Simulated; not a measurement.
# C₂H₆F₂S₂Si: a spread of methods and bases

Aim: run C₂H₆F₂S₂Si under a spread of inputs, and see what each costs and gives.

Program: an electronic-structure code, Gaussian basis. Level of theory: the settings change from run to run. These are calculated values, not measurements.

### 1 The geometry

An earlier PBE0-D4 in a triple-zeta def2 set relaxation fixed the geometry.

SMILES `CS[Si](F)(F)SC`, 13 atoms, charge 0, spin multiplicity 1.

Atoms are counted from 1 here; the program's logs count them from 0.

Bond lengths: C1–S2 1.821 Å, C1–H8 1.089 Å, C1–H9 1.089 Å, C1–H10 1.088 Å, S2–Si3 2.098 Å, Si3–F4 1.586 Å, Si3–F5 1.592 Å, Si3–S6 2.092 Å, S6–C7 1.821 Å, C7–H11 1.089 Å, C7–H12 1.088 Å, C7–H13 1.089 Å. Angles: S2–C1–H8 106.2°, S2–C1–H9 110.8°, S2–C1–H10 110.8°, H8–C1–H9 109.1°, H8–C1–H10 109.4°, H9–C1–H10 110.4°, C1–S2–Si3 100.7°, S2–Si3–F4 112.8°, S2–Si3–F5 108.2°, S2–Si3–S6 111.1°, F4–Si3–F5 105.2°, F4–Si3–S6 107.0°, F5–Si3–S6 112.6°, Si3–S6–C7 99.1°, S6–C7–H11 111.0°, S6–C7–H12 110.8°, S6–C7–H13 106.0°, H11–C7–H12 110.4° and more.

### 2 revPBE/aug-cc-pVDZ

The input, in.yaml:

```yaml
crystal:
  periodic: [false, false, false]
  atoms:
    - {symbol: C, position_ang: [-2.079982, 1.501772, -0.054775]}
    - {symbol: S, position_ang: [-0.528181, 1.167683, 0.837707]}
    - {symbol: Si, position_ang: [0.677990, 0.462341, -0.726631]}
    - {symbol: F, position_ang: [1.195219, 1.623716, -1.674421]}
    - {symbol: F, position_ang: [-0.212557, -0.471105, -1.659609]}
    - {symbol: S, position_ang: [2.370289, -0.520918, 0.013022]}
    - {symbol: C, position_ang: [1.551426, -1.917241, 0.847880]}
    - {symbol: H, position_ang: [-2.814290, 1.770815, 0.703332]}
    - {symbol: H, position_ang: [-1.958020, 2.334711, -0.744995]}
    - {symbol: H, position_ang: [-2.419115, 0.615513, -0.586998]}
    - {symbol: H, position_ang: [0.842069, -1.563540, 1.594012]}
    - {symbol: H, position_ang: [1.052115, -2.559821, 0.125028]}
    - {symbol: H, position_ang: [2.343437, -2.478827, 1.341347]}
basis:
  gaussian: {orbitals: aug-cc-pVDZ}
hamiltonian: {xc: {name: revPBE}}
```

Launch:

```sh
$ dft run in.yaml --threads 4 --pin off --events-out ev --progress --plain --max-ram 11315MiB
```

Standard output:

```text
Functional definition: revPBE
  name "revPBE"
  cite "Zhang & Yang, Phys. Rev. Lett. 80, 890 (1998) doi:10.1103/PhysRevLett.80.890"
  cite "Perdew, Burke & Ernzerhof, Phys. Rev. Lett. 77, 3865 (1996) doi:10.1103/PhysRevLett.77.3865"
  parameter kappa = 1.245
  parameter beta = 0.06672455060314922
  exchange = pbe_x(kappa = kappa, mu = beta*pi^2/3)
  correlation = pbe_c(beta = beta)
2223 factors; their error is unknown
mean field evaluation 1: about -37135.6170 eV, gradient 8.6e1 eV
mean field evaluation 2: about -37104.7646 eV, gradient 1.4e2 eV
mean field evaluation 4: about -37151.4621 eV, gradient 9.9e0 eV
mean field evaluation 8: about -37151.6544 eV, gradient 1.9e-1 eV
mean field evaluation 16: about -37151.5852 eV, gradient 3.0e-4 eV
mean field -37151.58517582 eV, -1365.2955729624 hartree, gradient 4.5e-5 eV, S^2 0.000000; 0 other end points of the search recorded, 0 dependent functions left out
reference -37151.58529653 eV, -1365.2955773985 hartree; 41, 41 occupied and 186, 186 virtual orbitals, 2223 factors
Total energy: -37151.58529653 eV, -1365.2955773985 hartree
```

Wall time 4.5 s (4 threads of AMD EPYC 7R43, shared host).

### 3 PBEsol/aug-pcseg-2

Options: unrestricted orbitals, D3(BJ) with three-body dispersion.

in.yaml: that of step 2 with these lines changed.

```diff
@@ -17,3 +17,5 @@
 basis:
-  gaussian: {orbitals: aug-cc-pVDZ}
-hamiltonian: {xc: {name: revPBE}}
+  gaussian: {orbitals: aug-pcseg-2}
+magnetization: {spin_polarized: true, initial_magnetization: 0}
+hamiltonian: {xc: {name: PBEsol}, dispersion: d3bjatm}
+output: {forces: true}
```

Same command.

Standard output, shortened:

```text
Functional definition: PBEsol
  name "PBEsol"
  cite "Perdew et al., Phys. Rev. Lett. 100, 136406 (2008) doi:10.1103/PhysRevLett.100.136406"
  cite "Perdew, Burke & Ernzerhof, Phys. Rev. Lett. 77, 3865 (1996) doi:10.1103/PhysRevLett.77.3865"
  parent pbesol
[...]
2154 factors; their error is unknown
[...]
mean field -37068.76116398 eV, -1362.2518466674 hartree, gradient 4.3e-5 eV, S^2 0.000000; 0 other end points of the search recorded, 0 dependent functions left out
[...]
reference -37068.76124657 eV, -1362.2518497026 hartree; 41, 41 occupied and 431, 431 virtual orbitals, 2154 factors
Total energy: -37068.92541411 eV, -1362.2578827483 hartree
Atom 0 at    -2.079982     1.501772    -0.054775 Å, force     0.189413    -0.041848     0.072929 eV/Å
Atom 1 at    -0.528181     1.167683     0.837707 Å, force     0.043035     0.020901     0.177120 eV/Å
[...]
Atom 3 at     1.195219     1.623716    -1.674421 Å, force     0.156630     0.299559    -0.246706 eV/Å
Atom 4 at    -0.212557    -0.471105    -1.659609 Å, force    -0.240621    -0.240752    -0.248104 eV/Å
Atom 5 at     2.370289    -0.520918     0.013022 Å, force     0.172717     0.037706     0.008136 eV/Å
Atom 6 at     1.551426    -1.917241     0.847880 Å, force     0.062702     0.165587    -0.117475 eV/Å
Atom 7 at    -2.814290     1.770815     0.703332 Å, force    -0.214816     0.075846     0.222546 eV/Å
Atom 8 at    -1.958020     2.334711    -0.744995 Å, force     0.032006     0.247220    -0.200838 eV/Å
Atom 9 at    -2.419115     0.615513    -0.586998 Å, force    -0.105781    -0.269884    -0.159694 eV/Å
Atom 10 at     0.842069    -1.563540     1.594012 Å, force    -0.217502     0.116180     0.225365 eV/Å
Atom 11 at     1.052115    -2.559821     0.125028 Å, force    -0.145017    -0.194731    -0.211522 eV/Å
Atom 12 at     2.343437    -2.478827     1.341347 Å, force     0.236027    -0.162980     0.144122 eV/Å
Dipole moment:    -0.370788    -0.239937     0.255247 e Å
```

Wall time 20 s (4 threads of AMD EPYC 7R43, shared host); peak memory 1.4 GiB.

Largest force 0.421 eV/Å, dipole 2.45 D, ⟨S²⟩ 0.000.

### 4 B97/def2-TZVPP

This run has a grid of angular degree 23, a point charge of 0.50 e beside it.

in.yaml: that of step 3 with these lines changed.

```diff
@@ -17,5 +17,3 @@
 basis:
-  gaussian: {orbitals: aug-pcseg-2}
-magnetization: {spin_polarized: true, initial_magnetization: 0}
-hamiltonian: {xc: {name: PBEsol}, dispersion: d3bjatm}
-output: {forces: true}
+  gaussian: {orbitals: def2-TZVPP, final_grid: {core_spheres: 8, valence_spheres: 7, degree: 23}, point_charges: [{charge: 0.50, position_ang: [5.142, -0.190, -0.451]}]}
+hamiltonian: {xc: {name: B97}}
```

Launched as before.

Standard output, shortened:

```text
Functional definition: B97
  name "B97"
  cite "Becke, J. Chem. Phys. 107, 8554 (1997) doi:10.1063/1.475007"
[...]
      + integral(e_c_pw_opposite_spin*poly(b97_u_opposite, cos0, cos1, cos2))
1909 factors; their error is unknown
[...]
mean field -37157.62530660 eV, -1365.5175436745 hartree, gradient 2.7e-5 eV, S^2 0.000000; 0 other end points of the search recorded, 0 dependent functions left out
reference -37157.62533612 eV, -1365.5175447595 hartree; 41, 41 occupied and 293, 293 virtual orbitals, 1909 factors
Total energy: -37157.62533612 eV, -1365.5175447595 hartree
```

It took 6 s on 4 threads of AMD EPYC 7R43, shared host; peak memory 0.98 GiB.

### 5 SPW92/def2-TZVPD

Options: a grid of angular degree 47, a point charge of 1.00 e beside it, the search for lower states set to off.

in.yaml: that of step 4 with these lines changed.

```diff
@@ -17,3 +17,5 @@
 basis:
-  gaussian: {orbitals: def2-TZVPP, final_grid: {core_spheres: 8, valence_spheres: 7, degree: 23}, point_charges: [{charge: 0.50, position_ang: [5.142, -0.190, -0.451]}]}
-hamiltonian: {xc: {name: B97}}
+  gaussian: {orbitals: def2-TZVPD, final_grid: {core_spheres: 20, valence_spheres: 16, degree: 47}, point_charges: [{charge: 1.00, position_ang: [4.883, 0.861, -0.161]}]}
+hamiltonian: {xc: {name: SPW92}}
+scf: {lower_state_search: off}
+output: {forces: true}
```

The command is unchanged.

Standard output, shortened:

```text
Functional definition: SPW92
  name "SPW92"
  cite "Dirac, Proc. Camb. Phil. Soc. 26, 376 (1930) doi:10.1017/S0305004100016108"
  cite "Slater, Phys. Rev. 81, 385 (1951) doi:10.1103/PhysRev.81.385"
  cite "Perdew & Wang, Phys. Rev. B 45, 13244 (1992) doi:10.1103/PhysRevB.45.13244"
[...]
1909 factors; their error is unknown
[...]
mean field -37004.06883727 eV, -1359.8744475111 hartree, gradient 3.8e-6 eV, S^2 0.000000; 0 other end points of the search recorded, 0 dependent functions left out
[...]
reference -37004.06891311 eV, -1359.8744502980 hartree; 41, 41 occupied and 302, 302 virtual orbitals, 1909 factors
Total energy: -37004.06891311 eV, -1359.8744502980 hartree
Atom 0 at    -2.079982     1.501772    -0.054775 Å, force     0.424153    -0.117654     0.047530 eV/Å
Atom 1 at    -0.528181     1.167683     0.837707 Å, force     0.246179    -0.157752    -0.167118 eV/Å
[...]
Atom 5 at     2.370289    -0.520918     0.013022 Å, force     0.703127     0.142196    -0.169782 eV/Å
Atom 6 at     1.551426    -1.917241     0.847880 Å, force     0.542253     0.221658     0.127749 eV/Å
Atom 7 at    -2.814290     1.770815     0.703332 Å, force    -0.172140     0.057921     0.283081 eV/Å
Atom 8 at    -1.958020     2.334711    -0.744995 Å, force     0.068557     0.257737    -0.184882 eV/Å
Atom 9 at    -2.419115     0.615513    -0.586998 Å, force    -0.093921    -0.307514    -0.143655 eV/Å
Atom 10 at     0.842069    -1.563540     1.594012 Å, force    -0.177436     0.276972     0.215614 eV/Å
Atom 11 at     1.052115    -2.559821     0.125028 Å, force    -0.065468    -0.079347    -0.413115 eV/Å
Atom 12 at     2.343437    -2.478827     1.341347 Å, force     0.212170    -0.234402     0.168037 eV/Å
Dipole moment:    -1.477366    -0.476116     0.350059 e Å
Checks for a lower state left out: stability, starts, cluster_reference, orbital_swaps, neighbouring_geometries, increment
```

It took 4.9 s on 4 threads of AMD EPYC 7R43, shared host.

Largest force 1.541 eV/Å, dipole 7.64 D.

### 6 revPBE0/def2-TZVPP

This run has charge +1, multiplicity 2.

in.yaml: that of step 5 with these lines changed.

```diff
@@ -17,5 +17,6 @@
 basis:
-  gaussian: {orbitals: def2-TZVPD, final_grid: {core_spheres: 20, valence_spheres: 16, degree: 47}, point_charges: [{charge: 1.00, position_ang: [4.883, 0.861, -0.161]}]}
-hamiltonian: {xc: {name: SPW92}}
-scf: {lower_state_search: off}
+  gaussian: {orbitals: def2-TZVPP}
+total_charge: 1
+magnetization: {spin_polarized: true, initial_magnetization: 1}
+hamiltonian: {xc: {name: revPBE0}}
 output: {forces: true}
```

Launched as before.

Standard output, shortened:

```text
Functional definition: revPBE0
  name "revPBE0"
  cite "Zhang & Yang, Phys. Rev. Lett. 80, 890 (1998) doi:10.1103/PhysRevLett.80.890"
  cite "Adamo & Barone, J. Chem. Phys. 110, 6158 (1999) doi:10.1063/1.478522"
  cite "Perdew, Burke & Ernzerhof, Phys. Rev. Lett. 77, 3865 (1996) doi:10.1103/PhysRevLett.77.3865"
[...]
1947 factors; their error is unknown
[...]
mean field -37145.87542908 eV, -1365.0857436402 hartree, gradient 4.3e-5 eV, S^2 0.757472; 4 other end points of the search recorded, 0 dependent functions left out
[...]
reference -37145.87547036 eV, -1365.0857451571 hartree; 41, 40 occupied and 293, 294 virtual orbitals, 1947 factors
Total energy: -37145.87547036 eV, -1365.0857451571 hartree
Atom 0 at    -2.079982     1.501772    -0.054775 Å, force    -0.087692     0.202667     0.146248 eV/Å
[...]
Atom 3 at     1.195219     1.623716    -1.674421 Å, force    -0.138475    -0.230333     0.540150 eV/Å
Atom 4 at    -0.212557    -0.471105    -1.659609 Å, force     0.336746     0.099372     0.511216 eV/Å
Atom 5 at     2.370289    -0.520918     0.013022 Å, force     0.463358    -0.648005     0.393023 eV/Å
Atom 6 at     1.551426    -1.917241     0.847880 Å, force     0.522355     0.067246     0.079533 eV/Å
Atom 7 at    -2.814290     1.770815     0.703332 Å, force     0.103262     0.068206     0.099813 eV/Å
Atom 8 at    -1.958020     2.334711    -0.744995 Å, force     0.071490     0.085014    -0.090922 eV/Å
Atom 9 at    -2.419115     0.615513    -0.586998 Å, force     0.177264    -0.103073    -0.055944 eV/Å
Atom 10 at     0.842069    -1.563540     1.594012 Å, force    -0.215481     0.139815     0.081688 eV/Å
Atom 11 at     1.052115    -2.559821     0.125028 Å, force    -0.100500     0.078230    -0.166627 eV/Å
Atom 12 at     2.343437    -2.478827     1.341347 Å, force     0.024006     0.043998     0.008058 eV/Å
Dipole moment:    -0.332708    -0.328195     0.698755 e Å
```

It took 31 s on 4 threads of AMD EPYC 7R43, shared host; peak memory 1.7 GiB.

Largest force 2.237 eV/Å, ⟨S²⟩ 0.757.

[end of part 1 of 2]
